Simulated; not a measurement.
**MgS: stress in a strained cell**

MgS is deformed so: equal xx and yy strain of +1 %. What stress and forces result, by LAPW, PAW and all-electron datasets made for the crystal?

Computed with an electronic-structure code (DFT LDA, scalar-relativistic, unless a step's input says otherwise).

## Step 1: The starting structure

It takes space group Fm-3m (No. 225, cubic). The conventional cell has a = 5.203 Å, b = 5.203 Å, c = 5.203 Å, α = 90.00°, β = 90.00°, γ = 90.00°. Mg (site symmetry m-3m) has 6 S at 2.60 Å as nearest neighbours. Around S (site symmetry m-3m) lie 6 Mg at 2.60 Å.

Structure file:

```
CELL_PARAMETERS angstrom
0.00000 2.60165 2.60165
2.60165 0.00000 2.60165
2.60165 2.60165 0.00000
ATOMIC_POSITIONS crystal
Mg 0.00000 0.00000 0.00000
S 0.50000 0.50000 0.50000
```

Atoms are numbered in the order of the input: Mg1, S2.

## Step 2: After the deformation

Space group Fm-3m before, I4/mmm after.

## Step 3: Full-potential LAPW

input.yaml reads:

```yaml
crystal:
  lattice:
    - [0.0, 2.6276665, 2.60165]
    - [2.6276665, 0.0, 2.60165]
    - [2.6276665, 2.6276665, 0.0]
  atoms:
    - { symbol: Mg, position: [0.0, 0.0, 0.0] }
    - { symbol: S, position: [0.5, 0.5, 0.5] }
kpoints:
  mp_grid: { grid: [8, 8, 8] }
  band_path:
    path:
      - [0.0, 0.0, 0.0]
      - [0.0, 0.5, 0.5]
      - [0.25, 0.75, 0.5]
      - [0.0, 0.5, 0.0]
      - [0.0, 0.0, 0.0]
      - [0.5, 0.5, 0.0]
      - [0.3775125, 0.6224875, 0.0]
      - [-0.3775125, 0.3775125, 0.0]
      - [0.0, 0.0, 0.0]
    npoints: 5
scf:
  occupations: { method: fermi_dirac, width: 0.01 }
hamiltonian:
  xc: lda
  pseudopotentials: { kind: all_electron, lapw: { basis_error: 0.00025 } }
output:
  forces: true
  stress: true
  eigenvalues: true
```

Command:

```bash
> dft run input.yaml --threads 1 --pin off --max-ram 3072MiB --backend cpu --events-out ev --progress --plain --runs-dir out
```

The program printed, shortened:

```text
LAPW: plane waves up to 7.554 Å⁻¹, error target 2.5e-4 eV per atom; small_component_spin mean_spin; Mg in spheres of 1.326 Å, 10 of its electrons in bands, Dirac shells []; S in spheres of 1.276 Å, 14 of its electrons in bands, Dirac shells []
[...]
Pseudopotentials: kind: all_electron
Pseudopotential: Mg, LAPW, valence charge 10, Koelling and Harmon's equation, gaussian nucleus
Pseudopotential: S, LAPW, valence charge 14, Koelling and Harmon's equation, gaussian nucleus
Functional definition: SPW92
[...]
Crystal: 2 atoms, lattice volume = 35.927 Å³
Basis set: ecut = 217.39917591434238 eV, 259 PW (Γ), exchange–correlation at level 2
Bands: 16, of which v1, the nominal top of the filled ones, is band 12 counted from 1 (11 counted from 0)
Symmetry: 16 space group operations
Space group: I4/mmm (ITA 139), of the structure as read, at distance tolerance 3.3e-5 Å
k-points: 59 of 512
[...]
SCF iter   1: F=—  HF=-16262.913910 eV  |F-HF|=—  |Δ(HF+E_count)|=         —  Δρ=3.96e-2  dr2=9.94e-1  ethr=4.14e-3  ⟨swp⟩=2.0  Hψ=6617  notcnv=0
[...]
the basis was enlarged: its passes take 66.9 KiB over the memory plan, 1 of 1 planned eigensolver slots
[...]
SCF iter   6: F=-16262.478479 eV  HF=-16262.478480 eV  |F-HF|=4.68e-8  |Δ(HF+E_count)|=   1.55e-7  Δρ=2.59e-6  dr2=1.88e-9  ethr=1.34e-9  ⟨swp⟩=2.2  Hψ=2605  notcnv=0
[...]
NSCF: frozen V_eff on 41 k-points
SCF converged after 6 iterations
Free energy (F): -16262.478479 eV
[...]
E sigma→0 (E₀):  -16262.478479 eV
Fermi energy:    7.528958 eV
[...]
--- Forces (eV/Å), atoms counted from 1 ---
  atom   1  Mg    -0.00000000     0.00000000     0.00000000
  atom   2  S      0.00000000    -0.00000000    -0.00000000
[...]
--- Stress (GPa, compression-positive) ---
       -4.850014       0.000000      -0.000000
        0.000000      -4.850014       0.000000
       -0.000000       0.000000      -3.997657
  P = ⅓ Tr σ = -4.5659 GPa (-45.659 kbar)
--- Band table (eV; the first three rows and the last of 59) ---
  k-point 0: bands = ["-196.5217", "-142.2090", "-142.2090", "-142.2090", "-67.7673", "-35.1843", "-35.1843", "-35.1821", "-6.2655", "6.2433", "6.2888", "6.2888", "9.6036", "14.0531", "14.0531", "14.1540"]
[...]
```

Wall time 9 s (1 thread of Arm Neoverse V2, shared host); peak memory 0.29 GiB.

Read from it: pressure -4.57 GPa; gap 2.47 eV, indirect from Γ to M.

## Step 4: Frozen-core PAW

input.yaml reads:

```yaml
crystal:
  lattice:
    - [0.0, 2.6276665, 2.60165]
    - [2.6276665, 0.0, 2.60165]
    - [2.6276665, 2.6276665, 0.0]
  atoms:
    - { symbol: Mg, position: [0.0, 0.0, 0.0] }
    - { symbol: S, position: [0.5, 0.5, 0.5] }
kpoints:
  mp_grid: { grid: [8, 8, 8] }
scf:
  occupations: { method: fermi_dirac, width: 0.01 }
hamiltonian:
  xc: lda
  pseudopotentials: { kind: paw }
output:
  forces: true
  stress: true
  eigenvalues: true
  efg: { contact_densities: true }
```

Command:

```bash
> dft run input.yaml --threads 1 --pin off --max-ram 3072MiB --backend cpu --events-out ev --progress --plain --runs-dir out
```

The program printed, shortened:

```text
[...]
Pseudopotentials: kind: paw
Pseudopotential: Mg, paw, valence charge 10, recommended cutoff 420 eV (normal)
Pseudopotential: S, paw, valence charge 6, recommended cutoff 420 eV (normal)
[... 1 set-up line as earlier in the session ...]
[...]
Crystal: 2 atoms, lattice volume = 35.927 Å³
Basis set: ecut = 420 eV, 725 PW (Γ)
Bands: 12, of which v1, the nominal top of the filled ones, is band 8 counted from 1 (7 counted from 0)
[... 2 set-up lines as earlier in the session ...]
k-points: 59 of 512
[...]
SCF iter   1: F=—  HF=-2774.151086 eV  |F-HF|=—  |Δ(HF+E_count)|=         —  Δρ=6.62e-3  dr2=9.47e-3  ethr=1.77e-3  ⟨swp⟩=6.9  Hψ=4431  notcnv=0
[...]
SCF iter   6: F=-2774.144730 eV  HF=-2774.144730 eV  |F-HF|=3.04e-9  |Δ(HF+E_count)|=   3.98e-9  Δρ=2.70e-6  dr2=3.86e-9  ethr=1.33e-10  ⟨swp⟩=2.1  Hψ=2305  notcnv=0
[...]
Fermi energy:    7.213383 eV
[...]
--- Forces (eV/Å), atoms counted from 1 ---
  atom   1  Mg    -0.00000000     0.00000000     0.00000000
  atom   2  S      0.00000000    -0.00000000    -0.00000000
[...]
--- Stress (GPa, compression-positive) ---
       -4.872297       0.000000      -0.000000
        0.000000      -4.872297      -0.000000
       -0.000000      -0.000000      -4.022050
  P = ⅓ Tr σ = -4.5889 GPa (-45.889 kbar)
--- PAW observables at the nuclei: V_zz in 10²¹ V/m², potentials from the cell's mean, atoms counted from 1 ---
  atom   1  Mg V_zz =    -0.153354   η = 0.0000   by run symmetry: allowed
            electrostatic potential = -1099.935732 V   contact ρ = 7713.754131 e/Å³
  atom   2  S  V_zz =    -0.048289   η = 0.0000   by run symmetry: allowed
            electrostatic potential = -1633.347339 V   contact ρ = 19600.881325 e/Å³
--- Band table (eV; the first three rows and the last of 59) ---
  k-point 0: bands = ["-68.0926", "-35.5182", "-35.5182", "-35.5157", "-6.5817", "5.9287", "5.9742", "5.9742", "9.2875", "13.7357", "13.7357", "13.8366"]
[...]
```

Wall time 2.2 s (1 thread of Arm Neoverse V2, shared host); peak memory 0.3 GiB.

Result: pressure -4.59 GPa; gap on the k mesh 2.47 eV; Vzz Mg1 -0.15 (η = 0.00), S2 -0.05 (η = 0.00) (10²¹ V/m²).

## Step 5: Datasets made for this crystal

input.yaml, as its differences from that of step 4:

```diff
@@ -14,3 +14,3 @@
   xc: lda
-  pseudopotentials: { kind: paw }
+  pseudopotentials: { kind: all_electron, datasets: crystal }
 output:
```

Command:

```bash
> dft run input.yaml --threads 1 --pin off --max-ram 3072MiB --backend cpu --events-out ev --progress --plain --runs-dir out
```

The program printed, shortened:

```text
[...]
[... 1 set-up line as earlier in the session ...]
Pseudopotential: Mg, paw, valence charge 10, recommended cutoff 200 eV (normal), Koelling and Harmon's equation, gaussian nucleus
Pseudopotential: S, paw, valence charge 6, recommended cutoff 200 eV (normal), Koelling and Harmon's equation, gaussian nucleus
[... 1 set-up line as earlier in the session ...]
[...]
Crystal: 2 atoms, lattice volume = 35.927 Å³
Basis set: ecut = 200 eV, 259 PW (Γ)
Bands: 8, of which v1, the nominal top of the filled ones, is band 4 counted from 1 (3 counted from 0)
[... 2 set-up lines as earlier in the session ...]
k-points: 59 of 512
[...]
SCF iter   1: F=—  HF=-16262.872272 eV  |F-HF|=—  |Δ(HF+E_count)|=         —  Δρ=4.12e-2  dr2=1.19e0  ethr=1.54e-2  ⟨swp⟩=2.2  Hψ=2864  notcnv=0
[...]
--- Forces (eV/Å), atoms counted from 1 ---
  atom   1  Mg    -0.00000000     0.00000000     0.00000000
  atom   2  S      0.00000000    -0.00000000     0.00000000
[...]
--- Stress (GPa, compression-positive) ---
       -4.850046       0.000000      -0.000000
        0.000000      -4.850046      -0.000000
       -0.000000      -0.000000      -3.997299
  P = ⅓ Tr σ = -4.5658 GPa (-45.658 kbar)
  It holds what live shells' own plane waves past their cutoff add
--- PAW observables at the nuclei: V_zz in 10²¹ V/m², potentials from the cell's mean, atoms counted from 1 ---
  atom   1  Mg V_zz =    -0.163342   η = 0.0000   by run symmetry: allowed
            electrostatic potential = -1098.014356 V   contact ρ = 7718.036945 e/Å³
  atom   2  S  V_zz =    -0.047779   η = 0.0000   by run symmetry: allowed
            electrostatic potential = -1630.008194 V   contact ρ = 19618.650674 e/Å³
--- Band table (eV; the first three rows and the last of 59) ---
  k-point 0: bands = ["-6.2655", "6.2433", "6.2887", "6.2887", "9.6037", "14.0531"]
[...]
```

It took 3.4 s on 1 thread of Arm Neoverse V2, shared host; peak memory 0.38 GiB.

This run gives: pressure -4.57 GPa; gap on the k mesh 2.47 eV; Vzz Mg1 -0.16 (η = 0.00), S2 -0.05 (η = 0.00) (10²¹ V/m²).

## Step 6: Side by side

Stress (GPa, compression positive):

```
          method     xx     yy     zz    yz    xz    xy
            LAPW  -4.85  -4.85  -4.00  0.00  0.00  0.00
             PAW  -4.87  -4.87  -4.02  0.00  0.00  0.00
crystal datasets  -4.85  -4.85  -4.00  0.00  0.00  0.00
```

| method | pressure (GPa) | gap on the k mesh (eV) | Vzz Mg1 (10²¹ V/m²) | Vzz S2 (10²¹ V/m²) | SCF cycles, all passes |
| --- | --- | --- | --- | --- | --- |
| LAPW | -4.57 | 2.47 | – | – | 6 |
| PAW | -4.59 | 2.47 | -0.15 | -0.05 | 6 |
| crystal datasets | -4.57 | 2.47 | -0.16 | -0.05 | 7 |

## Step 7: Summary of results

| quantity | value |
| --- | --- |
| pressure | LAPW -4.57, PAW -4.59, crystal datasets -4.57 GPa |
| largest shear or deviatoric stress (LAPW) | 0.57 GPa |

The largest part of the stress beyond the pressure is 0.57 GPa in size, in the zz component; the atoms are carried along and not relaxed. No run of the undeformed cell stands beside it, so the pressure holds what the given cell had before the change. PAW: stress within 0.02 GPa of LAPW. Crystal datasets: stress within 0.01 GPa of LAPW.
